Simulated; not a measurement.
Born–Oppenheimer molecular dynamics of a periodic cell of 19 atoms, Cs4K2Zr2O2F9 (host Cs2KZrOF5, host structure I4mm, one F atom removed), cell charge +1. It goes on from the last frame of an earlier run, with new velocities.

Computed with DFT PBE-D3(BJ), scalar-relativistic, plane waves, PAW. Settings: accuracy low, cutoff 420 eV, k mesh 2x2x1, fermi-dirac smearing 0.05 eV, no spin polarisation.

| Quantity | Value |
| --- | --- |
| ensemble | NVT, Langevin thermostat |
| time step | 1.5 fs |
| steps asked | 170 |
| set temperature | 650 K |
| friction | 0.05 /fs |
| seed | 441070 |

First frame:

```xyz
19
Lattice="6.8122 0.0000 0.0000 0.0000 6.8122 0.0000 0.0000 0.0000 9.7188" Properties=species:S:1:pos:R:3
K 0.139 0.013 4.939
Cs 3.397 -0.009 2.232
Cs 0.085 3.361 2.393
Zr 0.050 -0.033 9.483
O 0.212 0.146 7.571
F 5.048 1.920 4.919
F 1.977 1.758 4.462
F 1.369 1.640 0.280
F -0.298 -0.397 1.835
F 2.072 4.701 5.047
K 3.498 3.355 -0.024
Cs -0.178 3.494 7.466
Cs 3.200 0.031 7.448
Zr 3.369 3.238 4.739
O 4.029 3.977 3.244
F 1.582 5.290 -0.015
F 5.441 5.173 -0.417
F 4.163 4.162 6.245
F 5.314 1.485 0.054
```

Question: What does the run give?

Answer: The run went to its last step.

- steps done: 170
- time covered: 255 fs
- mean temperature over the second half: 672 K
- spread of the potential energy over the second half: 14.7 meV per atom
- mean potential energy of the second half above the start: 11.6 meV per atom

A run of 0.26 ps of so small a system gives no equilibrium averages. Limits of this set-up: coarse k mesh, low accuracy level, charged cell in a uniform background, uncorrected.

Question: What happens to the structure?

Answer: Mean squared displacements from the first frame to the last, about the centre of mass: K 0.09 Å², Cs 0.14 Å², Zr 0.06 Å², O 0.28 Å², F 0.18 Å². Another seed would give other details.

Question: How do temperature and energy run in time?

Answer: 
```csv
time (fs),T (K),potential energy less start (eV)
0.0,616,0.000
12.0,566,-0.201
24.0,756,-0.034
36.0,539,0.094
48.0,687,0.082
60.0,498,0.018
72.0,758,-0.027
84.0,618,0.176
96.0,615,0.278
108.0,719,0.253
120.0,563,0.038
132.0,612,0.034
144.0,781,0.362
156.0,772,0.616
168.0,692,0.702
180.0,566,0.419
192.0,498,0.411
204.0,546,0.200
216.0,690,-0.061
228.0,617,-0.091
240.0,518,-0.065
252.0,719,-0.122
```

Time of the run: 24 min on 1 thread of Intel(R) Xeon(R) Platinum 8259CL CPU @ 2.50GHz (Skylake/Cascade Lake), on a shared host, peak memory 0.9 GiB.
